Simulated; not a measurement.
# Cs2NaSbF6: where the electrons are, part 3 of 3

For Cs2NaSbF6 at its listed geometry, this session asks how the density differs from that of free atoms, which states sit where, how compression changes the bonding charge, where an added electron goes and where a hole goes.

DFT LDA, scalar-relativistic, plane waves, PAW. The steps go on from the part before.

## (7) Removing 0.5 electron a cell

A uniform background keeps the cell neutral, and the atoms stay fixed.

Input file input.yaml:

```yaml
crystal:
  lattice:
    - [0.0, 4.632037, 4.632037]
    - [4.632037, 0.0, 4.632037]
    - [4.632037, 4.632037, 0.0]
  atoms:
    - { symbol: Cs, position: [0.75, 0.75, 0.75] }
    - { symbol: Cs, position: [0.25, 0.25, 0.25] }
    - { symbol: Na, position: [0.5, 0.5, 0.5] }
    - { symbol: Sb, position: [0.0, 0.0, 0.0] }
    - { symbol: F, position: [0.759779, 0.240221, 0.240221] }
    - { symbol: F, position: [0.240221, 0.240221, 0.759779] }
    - { symbol: F, position: [0.240221, 0.759779, 0.759779] }
    - { symbol: F, position: [0.240221, 0.759779, 0.240221] }
    - { symbol: F, position: [0.759779, 0.240221, 0.759779] }
    - { symbol: F, position: [0.759779, 0.759779, 0.240221] }
total_charge: 0.5
basis:
  ecutwfc: 420
  fft_grid_basis: typed
kpoints:
  mp_grid: { grid: [6, 6, 6] }
hamiltonian:
  xc: lda
scf:
  occupations: { method: gaussian, width: 0.05 }
output:
  forces: true
  stress: true
  eigenvalues: true
  bader: true
  write_density: true
  volumetric_format: npy
```

Started as:

```sh
$ dft run input.yaml --threads 2 --pin off --max-ram 4096MiB --backend cpu --events-out ev --progress --plain --runs-dir out
```

What it wrote:

```text
Warning: RAYON_NUM_THREADS=2 ignored (pool sized by the plan → 2); use --threads N
Engine: dft, aarch64-unknown-linux-gnu
Pseudopotentials: kind: paw
Pseudopotential: Cs, paw, valence charge 9, recommended cutoff 420 eV (normal), Cs.paw
Pseudopotential: Na, paw, valence charge 9, recommended cutoff 420 eV (normal), Na.paw
Pseudopotential: Sb, paw, valence charge 15, recommended cutoff 420 eV (normal), Sb.paw
Pseudopotential: F, paw, valence charge 7, recommended cutoff 420 eV (normal), F.paw
Functional definition: SPW92
  exchange = slater_x
  correlation = pw_c
Crystal: 10 atoms, lattice volume = 198.768 Å³
Basis set: ecut = 420 eV, 3839 PW (Γ)
Bands: 52, of which v1, the nominal top of the filled ones, is band 42 counted from 1 (41 counted from 0)
Symmetry: 48 space group operations
Space group: Fm-3m (ITA 225), of the structure as read, at distance tolerance 5.8e-5 Å
k-points: 16 of 216
Non-local potential: Cs, projectors of the file, l = 0: 3, l = 1: 2, l = 2: 2, l = 3: 2
Non-local potential: Na, projectors of the file, l = 0: 3, l = 1: 2, l = 2: 1
Non-local potential: Sb, projectors of the file, l = 0: 2, l = 1: 2, l = 2: 2, l = 3: 2
Non-local potential: F, projectors of the file, l = 0: 2, l = 1: 2, l = 2: 1
PAW form: soft (Blöchl's): semilocal exchange-correlation on the pseudo side does not see the compensation charge
PAW frozen core: Cs, regenerated for the run's functional, and the local potential with it (the file was generated under x = pbe(κ = 0.804, μ = 0.2195149727645171), c = pbe(β = 0.06672455060314922))
PAW frozen core: Na, regenerated for the run's functional, and the local potential with it (the file was generated under x = pbe(κ = 0.804, μ = 0.2195149727645171), c = pbe(β = 0.06672455060314922))
PAW frozen core: Sb, regenerated for the run's functional, and the local potential with it (the file was generated under x = pbe(κ = 0.804, μ = 0.2195149727645171), c = pbe(β = 0.06672455060314922))
PAW frozen core: F, regenerated for the run's functional, and the local potential with it (the file was generated under x = pbe(κ = 0.804, μ = 0.2195149727645171), c = pbe(β = 0.06672455060314922))
PAW one-centre angular grid: Cs, 194 points (default); XC on 64 Gauss nodes
PAW one-centre angular grid: Na, 110 points (default); XC on 64 Gauss nodes
PAW one-centre angular grid: Sb, 590 points (default); XC on 64 Gauss nodes
PAW one-centre angular grid: F, 110 points (default); XC on 64 Gauss nodes
Initial density: superposition of atomic densities (neutral atoms scaled as one to the charged cell's electrons: chi_scale 0, normalization atom), corrected by the library's trained network
Initial wavefunctions: pseudopotential atomic-orbital guess
Functional: x = slater, c = lda
SCF iter   1: F=—  HF=-23585.853106 eV  |F-HF|=—  |Δ(HF+E_count)|=         —  Δρ=1.18e-2  dr2=1.41e-1  ethr=1.77e-3  ⟨swp⟩=8.4  Hψ=3812  notcnv=0  defer=17
preconditioner: auto → LDOS  [metal: Δε(μ)=0.036 eV  Ē_g=15.645 eV  σ=0.050 eV  W_gap=0.35  n_scr=58 (ndim 8)  ℏωp=22.3 eV  f_vac=0.071  D(μ)=9.87/eV (n_scr^D=88)  β→1.0]
SCF iter   2: F=—  HF=-23585.799901 eV  |F-HF|=—  |Δ(HF+E_count)|=   5.32e-2  Δρ=4.50e-3  dr2=2.49e-2  ethr=1.69e-4  ⟨swp⟩=2.7  Hψ=1748  notcnv=0  defer=56
SCF iter   3: F=—  HF=-23585.798214 eV  |F-HF|=—  |Δ(HF+E_count)|=   1.69e-3  Δρ=2.96e-3  dr2=1.67e-2  ethr=2.98e-5  ⟨swp⟩=2.0  Hψ=1160  notcnv=0  defer=56
SCF iter   4: F=—  HF=-23585.795957 eV  |F-HF|=—  |Δ(HF+E_count)|=   2.26e-3  Δρ=2.26e-3  dr2=1.06e-2  ethr=2.00e-5  ⟨swp⟩=2.0  Hψ=833  notcnv=0  defer=56
SCF iter   5: F=—  HF=-23585.794396 eV  |F-HF|=—  |Δ(HF+E_count)|=   1.56e-3  Δρ=1.47e-3  dr2=4.85e-3  ethr=1.26e-5  ⟨swp⟩=2.0  Hψ=1395  notcnv=0  defer=56
SCF iter   6: F=—  HF=-23585.793369 eV  |F-HF|=—  |Δ(HF+E_count)|=   1.03e-3  Δρ=7.02e-4  dr2=2.04e-3  ethr=5.81e-6  ⟨swp⟩=2.0  Hψ=1016  notcnv=0  defer=56
SCF iter   7: F=—  HF=-23585.792651 eV  |F-HF|=—  |Δ(HF+E_count)|=   7.18e-4  Δρ=1.41e-4  dr2=4.03e-5  ethr=2.45e-6  ⟨swp⟩=2.1  Hψ=1432  notcnv=0  defer=56
SCF iter   8: F=—  HF=-23585.792767 eV  |F-HF|=—  |Δ(HF+E_count)|=   1.16e-4  Δρ=5.20e-5  dr2=4.26e-6  ethr=4.83e-8  ⟨swp⟩=2.0  Hψ=1176  notcnv=0  defer=56
SCF iter   9: F=—  HF=-23585.792766 eV  |F-HF|=—  |Δ(HF+E_count)|=   1.03e-6  Δρ=1.23e-5  dr2=1.51e-7  ethr=5.10e-9  ⟨swp⟩=2.4  Hψ=1470  notcnv=0  defer=56
SCF iter  10: F=-23585.792766 eV  HF=-23585.792766 eV  |F-HF|=7.89e-9  |Δ(HF+E_count)|=   1.19e-8  Δρ=2.99e-6  dr2=1.12e-8  ethr=1.20e-10  ⟨swp⟩=11.7  Hψ=3850  notcnv=0
SCF 1 converged in 10 iterations: F = -23585.792766 eV  dr2 = 1.12e-8
SCF converged after 10 iterations
Free energy (F): -23585.792766 eV
Harris-Foulkes:  -23585.792766 eV  (|F-HF|=7.89e-9)
Internal energy: -23585.780047 eV  (E = F + TS)
E sigma→0 (E₀):  -23585.786406 eV
Entropy (-TS):   -0.012719 eV (-1.272 meV/atom)
Fermi energy:    3.257095 eV
--- Per-component energies (eV) ---
  E_band       = -749.657435
  E_kinetic    = 1829.928123
  E_local      = -7728.656883  (includes V_loc(G=0)·N_el)
  E_nonlocal   = 999.651301
  E_hartree    = 3063.003225
  E_xc         = -984.191602
  E_vxc        = -998.982887  (∫ρ·V_xc dr)
  E_paw        = -15597.335044  (= ΣΔE_a)
  E_vpaw       = -977.623981  (= ΣTr[D̂ρ^β])
  E_aug_tail   = 0.012060  (compensation charges beyond the density's cutoff)
  E_ewald      = -5170.111563
  E_core_change = 1.920336  (= ΣΔE_core)
  E_smearing   = -0.012719  (= −TS)
  E_closure    = -0.000000  (closes the sum)
  E_deformation_potential = 6.198480  (in the stress; not in F)
  Σ components = -23585.792766   (vs F -23585.792766, Δ=0.00e0)
--- Forces (eV/Å), atoms counted from 1 ---
  atom   1  Cs     0.00000000    -0.00000000     0.00000000
  atom   2  Cs     0.00000000    -0.00000000     0.00000000
  atom   3  Na     0.00000000    -0.00000000    -0.00000000
  atom   4  Sb     0.00000000    -0.00000000    -0.00000000
  atom   5  F     -0.98917002    -0.00000000     0.00000000
  atom   6  F      0.00000000    -0.00000000    -0.98917002
  atom   7  F      0.98917002     0.00000000     0.00000000
  atom   8  F      0.00000000    -0.98917002    -0.00000000
  atom   9  F     -0.00000000     0.98917002    -0.00000000
  atom  10  F      0.00000000     0.00000000     0.98917002
  max |Σ_I F_I| component: 2.22e-16 eV/Å
--- Stress (GPa, compression-positive) ---
       -5.788055      -0.000000      -0.000000
       -0.000000      -5.788055       0.000000
        0.000000      -0.000000      -5.788055
  P = ⅓ Tr σ = -5.7881 GPa (-57.881 kbar)
--- Band table (eV; the first three rows and the last of 16) ---
  k-point 0: bands = ["-45.0759", "-25.3078", "-25.3078", "-25.2594", "-25.2594", "-25.2594", "-18.0507", "-17.9023", "-17.9023", "-17.9023", "-17.5107", "-17.5107", "-17.3977", "-17.3977", "-17.3977", "-15.6203", "-15.6127", "-5.1926", "-2.9304", "-2.9304", "-2.9304", "-2.6532", "-2.6532", "-2.6532", "-1.0231", "-1.0231", "-1.0231", "0.2310", "0.2310", "0.7133", "0.7133", "0.7133", "0.7253", "0.7253", "0.7253", "0.9649", "0.9649", "0.9649", "1.0768", "1.0768", "1.0768", "2.6866", "7.6644", "7.6644", "7.6644", "9.0159", "9.7256", "9.7256", "11.9260", "11.9260", "11.9260", "12.0359"]
  k-point 1: bands = ["-45.0759", "-25.3079", "-25.3079", "-25.2594", "-25.2594", "-25.2594", "-18.0647", "-17.8867", "-17.8867", "-17.8694", "-17.5618", "-17.5618", "-17.4140", "-17.3624", "-17.3624", "-15.6243", "-15.6172", "-5.1739", "-2.8899", "-2.8899", "-2.8452", "-2.6433", "-2.6433", "-2.5805", "-1.1248", "-1.0213", "-1.0213", "0.2031", "0.2031", "0.5948", "0.6544", "0.6544", "0.7263", "0.7263", "0.7447", "0.8023", "0.9480", "0.9480", "1.0470", "1.0470", "1.0559", "2.8318", "7.6250", "7.7895", "7.7895", "9.3733", "9.9185", "9.9185", "11.4917", "11.7458", "11.7458", "12.2640"]
  k-point 2: bands = ["-45.0759", "-25.3079", "-25.3079", "-25.2594", "-25.2594", "-25.2594", "-18.0837", "-17.8448", "-17.8448", "-17.8066", "-17.6458", "-17.6458", "-17.4527", "-17.3211", "-17.3211", "-15.6316", "-15.6268", "-5.1358", "-2.7907", "-2.7907", "-2.6381", "-2.6381", "-2.6286", "-2.4337", "-1.3486", "-1.0189", "-1.0189", "0.1400", "0.1400", "0.3254", "0.5265", "0.5731", "0.5731", "0.6825", "0.6825", "0.7946", "0.9141", "0.9141", "1.0029", "1.0067", "1.0067", "3.0876", "7.6082", "8.0511", "8.0511", "10.1534", "10.4332", "10.4332", "11.1805", "11.5591", "11.5591", "12.3156"]
  k-point 15: bands = ["-45.0759", "-25.3079", "-25.3079", "-25.2594", "-25.2594", "-25.2594", "-18.0075", "-17.9135", "-17.9079", "-17.7985", "-17.6403", "-17.5447", "-17.4024", "-17.3998", "-17.3476", "-15.6405", "-15.6377", "-5.1076", "-2.7277", "-2.6811", "-2.6037", "-2.5000", "-2.3691", "-2.2959", "-1.2394", "-1.1766", "-1.1448", "-0.0978", "0.0785", "0.1690", "0.2477", "0.4945", "0.5755", "0.6542", "0.6633", "0.7313", "0.8027", "0.8238", "0.8278", "0.9325", "1.0327", "3.2877", "8.0895", "8.2261", "8.2365", "10.2686", "10.6539", "10.7901", "11.0308", "11.5932", "11.9033", "12.1842"]
--- Bader charges: 10 sites ---
  site symbol  charge [e]  shift [e]
     0     Cs      0.9172     0.0000
     1     Cs      0.9172     0.0000
     2     Na      0.9029     0.0004
     3     Sb      2.2544     0.0003
     4      F     -0.7486     0.0001
     5      F     -0.7486     0.0001
     6      F     -0.7486     0.0001
     7      F     -0.7486     0.0001
     8      F     -0.7486     0.0001
     9      F     -0.7486     0.0001
  estimated error of the sums over rays = 2.3e-4 e
```

Run time: 31 s. Hardware: 2 threads of Arm Neoverse V1, shared host; peak memory 0.54 GiB.

Change of density for each electron removed.

Density after less before, for each carrier, in a lattice plane of the grid's cell (edges 6.55 and 6.55 Å, at 0.240 of the third edge), which holds Cs and F.

Values in 10⁻³ per Å³, 12 rows by 12 columns:
```
 -6.52  -0.74  -5.71  -6.75  -3.30  -1.52  -2.91  -6.17  -5.36  -1.94  -5.03 -14.57
 -6.04  -2.76 -70.99  26.11  -9.51  -3.63  -3.16  -9.48   9.68 -76.13  -7.60  -5.03
 -3.78  -1.79 -43.17 -29.48 -30.25  -9.18  -3.59  -8.23 -29.06  -2.44 -76.13  -1.94
 -2.63  -2.59  -5.51   6.34 -27.08 -13.28  -3.78  -3.58 -11.72 -29.06   9.68  -5.36
 -2.97  -1.28  -2.58  -5.34  -9.38  -8.49  -3.72  -2.18  -3.58  -8.23  -9.48  -6.17
 -0.95  -0.17  -0.03  -0.89  -2.74  -3.15  -3.57  -3.72  -3.78  -3.59  -3.16  -2.91
 -0.61  -1.89  -3.03  -2.13  -0.62  -1.29  -3.15  -8.49 -13.28  -9.18  -3.63  -1.52
 -0.73  -3.78  -5.23  -4.68  -4.53  -0.62  -2.74  -9.38 -27.08 -30.25  -9.51  -3.30
 -1.22  -1.49  -5.25   1.50  -4.68  -2.13  -0.89  -5.34   6.34 -29.48  26.11  -6.75
 -2.91  -0.26  -2.36  -5.25  -5.23  -3.03  -0.03  -2.58  -5.51 -43.17 -70.99  -5.71
 -2.61  -1.44  -0.26  -1.49  -3.78  -1.89  -0.17  -1.28  -2.59  -1.79  -2.76  -0.74
 -4.56  -2.61  -2.91  -1.22  -0.73  -0.61  -0.95  -2.97  -2.63  -3.78  -6.04  -6.52
```
Columns run along the first of these edges and rows up along the second, over one cell in 12 and 12 even steps from the bottom left corner. Atoms in the plane (fractional): Cs at (0.25, 0.25), F at (0.76, 0.24), F at (0.24, 0.76), F at (0.76, 0.76).

**Describe the change of density.**

- In space (atomic cells sized by Bader volumes, not orbital character) the change of density that the hole brings, screening included, divides as F about 65 %, Sb about 20 %, Cs about 10 % and Na little; this need not match the band edge's orbital character.
- Outside the cores it is densest at the edge of the F core regions.
- Screening moves a further 0.1 e the other way for each carrier.

## (8) Results

This closing draws on all 3 parts.

```
                         quantity                                                                 value
                  gap on the mesh                                                               4.14 eV
                         pressure                                                              -4.8 GPa
                    Bader charges                               Cs +0.90, Na +0.90, Sb +2.11, F -0.80 e
      the top of the valence band                                          F 2p (65 %) and Sb 5s (30 %)
the bottom of the conduction band                                          Sb 5p (65 %) and F 2p (15 %)
                   at 94 % volume  -2.1 GPa, gap 4.08 eV, Bader Cs +0.90, Na +0.89, Sb +2.14, F -0.80 e
```

In space (atomic cells sized by Bader volumes, not orbital character) the change of density that the added electron brings, screening included, divides as F about 55 %, Cs about 25 %, Sb about 20 % and Na little; this need not match the band edge's orbital character. In space (atomic cells sized by Bader volumes, not orbital character) the change of density that the hole brings, screening included, divides as F about 65 %, Sb about 20 %, Cs about 10 % and Na little; this need not match the band edge's orbital character. These runs have no spin-orbit coupling; with Sb it would split and shift bands.

These are semilocal Kohn-Sham gaps, which aren't the measured quantity. Such gaps usually fall short of the measured ones; spin-orbit coupling, left out here, narrows gaps with Sb, so the two errors partly cancel.
